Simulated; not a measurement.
# Ge2Mo: the cost of one run

Computed with an electronic-structure code (DFT PBEsol, scalar-relativistic, plane waves, PAW, unless a step's input says otherwise).

2 further runs of the same task are left out: 2 set aside as unsound or not needed.

## 1. The structure to begin with

It takes space group I4/mmm (No. 139, tetragonal). Conventional cell: a = 3.190 Å, b = 3.190 Å, c = 7.821 Å, α = 90.00°, β = 90.00°, γ = 90.00°. Si (site symmetry 4mm) is surrounded by 5 Si at 2.58 to 2.62 Å and 5 Mo at 2.60 to 2.62 Å. Around Mo (site symmetry 4/mmm) lie 10 Si at 2.60 to 2.62 Å.

As a file:

```cif
data_structure
_symmetry_space_group_name_H-M 'P 1'
_symmetry_Int_Tables_number 1
_cell_length_a 4.5146
_cell_length_b 4.5146
_cell_length_c 4.5146
_cell_angle_alpha 138.621
_cell_angle_beta 138.621
_cell_angle_gamma 59.953
_cell_volume 39.80
loop_
_atom_site_label
_atom_site_type_symbol
_atom_site_fract_x
_atom_site_fract_y
_atom_site_fract_z
_atom_site_occupancy
Si1 Si 0.33506 0.33506 0.00000 1
Si2 Si 0.66494 0.66494 0.00000 1
Mo1 Mo 0.00000 0.00000 0.00000 1
```

This cell was relaxed beforehand with the same method: volume 13.27 Å³/atom, gap on the mesh none (metal).

## 2. The substitution Si → Ge

Ge2Mo starts from the relaxed positions of Si2Mo, with all lengths scaled by 1.032, a guess from tabulated radii.

## 3. A first look at the start (Ge2Mo)

File input.yaml:

```yaml
crystal:
  lattice:
    - [-1.6457629499, 1.6457629499, 4.0350661033]
    - [1.6457629499, -1.6457629499, 4.0350661033]
    - [1.6457629499, 1.6457629499, -4.0350661033]
  atoms:
    - { symbol: Ge, position: [0.3350596647, 0.3350596647, 0.0] }
    - { symbol: Ge, position: [0.6649403353, 0.6649403353, 0.0] }
    - { symbol: Mo, position: [0.0, 0.0, 0.0] }
basis:
  ecutwfc: 420
kpoints:
  mp_grid: { grid: [8, 8, 8] }
hamiltonian:
  xc: pbesol
scf:
  occupations: { method: gaussian, width: 0.1 }
output:
  forces: true
  stress: true
  eigenvalues: true
```

Command:

```console
$ dft run input.yaml --threads 1 --pin off --max-ram 2560MiB --backend cpu --events-out ev --progress --plain --runs-dir out
```

What time and memory should one allow on 1 thread of Intel Xeon 6975P-C (Granite Rapids), shared host?

About 2 s, with a peak of 0.42 GiB.
